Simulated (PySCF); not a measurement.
**One shape, several levels: TlI (thallium iodide)**

Wanted: a comparison of 6 runs (B3LYP/def2-TZVPP, CAM-B3LYP/def2-TZVPP, M06-2X/def2-TZVPP, SVWN5/def2-TZVPP, r2SCAN/def2-TZVPP, wB97X/def2-TZVPP) of TlI (thallium iodide). Input form: a Python script.

The calculation is run with PySCF 2.14.0.

3 further runs of the same task are left out: 3 set aside as unsound or not needed.

## 1. Starting point

TlI: 2 atoms, total charge 0, spin state singlet. As SMILES, `[I][Tl]`. The coordinates come from a PBE0-D4/def2-TZVP relaxation.

Bond lengths: I1–Tl2 2.841 Å.

## 2. A single-point energy at B3LYP/def2-TZVPP (core potential) (run 1)

Contents of run.py:

```python
from pyscf import gto, dft

molecule = gto.M(
    atom=[
    ('I', (-0.000000, -0.000000, -0.008400)),
    ('Tl', (0.000000, 0.000000, 2.832460)),
],
    ecp='def2-svp',
    basis='def2-tzvpp',
    spin=0,
    max_memory=1860,
    verbose=3,
)

mf = dft.RKS(molecule)
mf.xc = 'b3lyp'
mf.conv_tol = 1e-10
mf.grids.level = 5
mf.kernel()
if not mf.converged:
    mf = mf.newton().run(mf.mo_coeff, mf.mo_occ)

e_final = mf.e_tot
print(f'total energy: {e_final:.8f} hartree')
```

Launch:

```sh
OMP_NUM_THREADS=1 python run.py
```

Output:

```text
converged SCF energy = -470.473220263149
total energy: -470.47322026 hartree
```

Run time: 9 s. Hardware: 1 thread of Intel Xeon Platinum 8488C (Sapphire Rapids), shared host; peak memory 0.48 GiB.

## 3. A single-point energy at CAM-B3LYP/def2-TZVPP (core potential) (run 2)

Contents of calc.py:

```python
# thallium iodide
from pyscf import gto, dft

system = gto.Mole()
system.atom = '''
I        0.000000       0.000000      -0.008400
Tl       0.000000       0.000000       2.832460
'''
system.ecp = {'I': 'def2-svp', 'Tl': 'def2-svp'}
system.max_memory = 1860
system.verbose = 3
system.basis = 'def2-tzvpp'
system.charge = 0
system.spin = 0
system.build()

mf = dft.RKS(system, xc='cam-b3lyp')
mf.grids.level = 5
mf.conv_tol = 1e-10
mf.kernel()
if not mf.converged:
    mf = mf.newton().run(mf.mo_coeff, mf.mo_occ)

energy = mf.e_tot
print(f'total energy: {energy:.8f} hartree')
```

Launch:

```sh
OMP_NUM_THREADS=1 python calc.py
```

Output:

```text
converged SCF energy = -470.277005625766
total energy: -470.27700563 hartree
```

Wall time 25 s (1 thread of Intel Xeon Platinum 8488C (Sapphire Rapids), shared host); peak memory 0.48 GiB.

## 4. The energy at M06-2X/def2-TZVPP (core potential) (run 3)

Contents of input.py:

```python
from pyscf import gto, dft

molecule = gto.M(
    atom='''
I    0.000000   0.000000  -0.008400
Tl   0.000000   0.000000   2.832460
''',
    basis='def2-tzvpp',
    ecp='def2-svp',
    max_memory=1860,
    spin=0,
    verbose=3,
)

mf = dft.RKS(molecule)
mf.xc = 'm06-2x'
mf.conv_tol = 1e-10
mf.grids.level = 5
mf.kernel()
if not mf.converged:
    mf = mf.newton().run(mf.mo_coeff, mf.mo_occ)

etot = mf.e_tot
print('Final energy', etot)
```

Launch:

```sh
OMP_NUM_THREADS=1 python input.py
```

Output:

```text
converged SCF energy = -470.117946879935
Final energy -470.11794687993506
```

It took 13 s on 1 thread of Intel Xeon Platinum 8488C (Sapphire Rapids), shared host; peak memory 0.55 GiB.

Runs 4 to 5 aren't shown in full; the table further down has their settings and results.

## 5. A single-point energy at wB97X/def2-TZVPP (core potential) (run 6)

Contents of input.py:

```python
from pyscf import gto, dft

molecule = gto.M(
    atom='''
I      0.000000     0.000000    -0.015874
Tl     0.000000     0.000000     5.352574
''',
    verbose=4,
    ecp='def2-svp',
    max_memory=1860,
    unit='bohr',
    charge=0,
    basis='def2-tzvpp',
    spin=0,
)

ks = dft.RKS(molecule, xc='wb97x')
ks.conv_tol = 1e-10
ks.grids.level = 5
ks.kernel()
if not ks.converged:
    ks = ks.newton().run(ks.mo_coeff, ks.mo_occ)

e_tot = ks.e_tot
print('E(%s) = %.9f' % ('WB97X', e_tot))
```

Launch:

```sh
OMP_NUM_THREADS=1 python input.py
```

Output:

```text
PySCF version 2.14.0

[INPUT] num. atoms = 2
[INPUT] num. electrons = 46
[INPUT] charge = 0
[INPUT] spin (= nelec alpha-beta = 2S) = 0
[INPUT] symmetry False subgroup None
[INPUT] Mole.unit = bohr
[INPUT] Symbol           X                Y                Z      unit          X                Y                Z       unit  Magmom
[INPUT]  1 I      0.000000000000   0.000000000000  -0.008400159046 AA    0.000000000000   0.000000000000  -0.015874000000 Bohr   0.0
[INPUT]  2 Tl     0.000000000000   0.000000000000   2.832460180563 AA    0.000000000000   0.000000000000   5.352574000000 Bohr   0.0

nuclear repulsion = 97.7936267614029
number of shells = 32
number of NR pGTOs = 186
number of NR cGTOs = 100
basis = def2-tzvpp
ecp = def2-svp

******** <class 'pyscf.dft.rks.RKS'> ********
method = RKS
initial guess = minao
damping factor = 0
level_shift factor = 0
DIIS = <class 'pyscf.scf.diis.CDIIS'>
diis_start_cycle = 1
diis_space = 8
diis_damp = 0
SCF conv_tol = 1e-10
SCF conv_tol_grad = None
SCF max_cycles = 50
direct_scf = True
direct_scf_tol = 1e-13
XC library pyscf.dft.libxc version 7.0.0
    S. Lehtola, C. Steigemann, M. J.T. Oliveira, and M. A.L. Marques.,  SoftwareX 7, 1–5 (2018)
XC functionals = wb97x
radial grids:
    Treutler-Ahlrichs [JCP 102, 346 (1995); DOI:10.1063/1.469408] (M4) radial grids

becke partition: Becke, JCP 88, 2547 (1988); DOI:10.1063/1.454033
pruning grids: <function nwchem_prune>
grids dens level: 5
symmetrized grids: False
atomic radii adjust function: <function treutler_atomic_radii_adjust>
small_rho_cutoff = 0
Set gradient conv threshold to 1e-05
Initial guess from minao.
tot grids = 95192
init E= -397.418827605633
  HOMO = -1.15798197537341  LUMO = -0.677937724968661  gap/eV = 13.06267
cycle= 1 E= -468.566367852018  delta_E= -71.1  |g|=  3.5  |ddm|= 21.1
  HOMO = -0.00902921867073585  LUMO = 0.0611386001737424  gap/eV = 1.90936
cycle= 2 E= -467.084962496418  delta_E= 1.48  |g|=  3.6  |ddm|= 8.12
  HOMO = -0.31441571613288  LUMO = -0.00920786522255449  gap/eV = 8.30513
cycle= 3 E= -470.113708674899  delta_E= -3.03  |g|= 0.919  |ddm|= 4.46
  HOMO = -0.287493215773466  LUMO = -0.0384695368298904  gap/eV = 6.77628
cycle= 4 E= -470.372808704674  delta_E= -0.259  |g|= 0.303  |ddm|= 1.71
  HOMO = -0.295474269950016  LUMO = -0.0186176802385556  gap/eV = 7.53365
cycle= 5 E= -470.385815805074  delta_E= -0.013  |g|= 0.0884  |ddm|= 0.427
  HOMO = -0.320448733334396  LUMO = -0.0101480270996468  gap/eV = 8.44371
cycle= 6 E= -470.388631809448  delta_E= -0.00282  |g|= 0.034  |ddm|= 0.177
  HOMO = -0.323694383984214  LUMO = -0.0113915836213918  gap/eV = 8.49819
cycle= 7 E= -470.388904726996  delta_E= -0.000273  |g|= 0.0116  |ddm|= 0.0385
  HOMO = -0.325269149153296  LUMO = -0.0111989502620062  gap/eV = 8.54629
cycle= 8 E= -470.388988663077  delta_E= -8.39e-05  |g|= 0.0031  |ddm|= 0.0325
  HOMO = -0.325104124043748  LUMO = -0.0112584942726021  gap/eV = 8.54017
cycle= 9 E= -470.388996889766  delta_E= -8.23e-06  |g|= 0.00127  |ddm|= 0.00928
  HOMO = -0.325037114602543  LUMO = -0.0112740362652574  gap/eV = 8.53793
cycle= 10 E= -470.388999034572  delta_E= -2.14e-06  |g|= 0.000439  |ddm|= 0.0053
  HOMO = -0.324977543126028  LUMO = -0.0112282857429933  gap/eV = 8.53755
cycle= 11 E= -470.388999331629  delta_E= -2.97e-07  |g|= 7.26e-05  |ddm|= 0.00213
  HOMO = -0.324975102957606  LUMO = -0.0112224441597186  gap/eV = 8.53764
cycle= 12 E= -470.388999338705  delta_E= -7.08e-09  |g|= 1.32e-05  |ddm|= 0.000323
  HOMO = -0.324976230477954  LUMO = -0.0112227482550461  gap/eV = 8.53767
cycle= 13 E= -470.388999338847  delta_E= -1.42e-10  |g|= 2.42e-06  |ddm|= 5.52e-05
  HOMO = -0.324976133280081  LUMO = -0.0112229895695941  gap/eV = 8.53766
cycle= 14 E= -470.388999338851  delta_E= -3.75e-12  |g|= 7.87e-07  |ddm|= 7.92e-06
  HOMO = -0.324976283295416  LUMO = -0.0112229709464926  gap/eV = 8.53766
Extra cycle  E= -470.388999338851  delta_E= -3.41e-13  |g|= 5.24e-07  |ddm|= 2.15e-06
converged SCF energy = -470.388999338851
E(WB97X) = -470.388999339
```

Run time: 24 s. Hardware: 1 thread of Intel Xeon Platinum 8488C (Sapphire Rapids), shared host; peak memory 0.48 GiB.

## 6. The series

```csv
run,level,energy (Eh),dipole moment (D),HOMO energy (eV),LUMO energy (eV),wall time
1,B3LYP/def2-TZVPP (core potential),-470.473220,4.44,-6.70,-2.20,9 s
2,CAM-B3LYP/def2-TZVPP (core potential),-470.277006,4.68,-7.99,-1.20,25 s
3,M06-2X/def2-TZVPP (core potential),-470.117947,5.03,-7.78,-1.30,13 s
4,SVWN5/def2-TZVPP (core potential),-469.670557,4.11,-6.11,-2.81,4.8 s
5,r2SCAN/def2-TZVPP (core potential),-470.507179,4.41,-6.16,-2.32,13 s
6,wB97X/def2-TZVPP (core potential),-470.388999,4.75,-8.84,-0.31,24 s
```

## 7. Outcome

```
            quantity          value
 run 6: total energy  -470.38900 Eh
run 6: dipole moment         4.75 D
  run 6: HOMO energy       -8.84 eV
  run 6: LUMO energy       -0.31 eV
run 6: HOMO–LUMO gap        8.54 eV
```

The dipole moment (its size) runs from 4.11 D (SVWN5/def2-TZVPP) to 5.03 D (M06-2X/def2-TZVPP). The HOMO–LUMO gap runs from 3.30 eV (SVWN5/def2-TZVPP) to 8.54 eV (wB97X/def2-TZVPP). Totals of different functionals can't be ranked against each other. All runs together took 89 s, the longest 25 s.
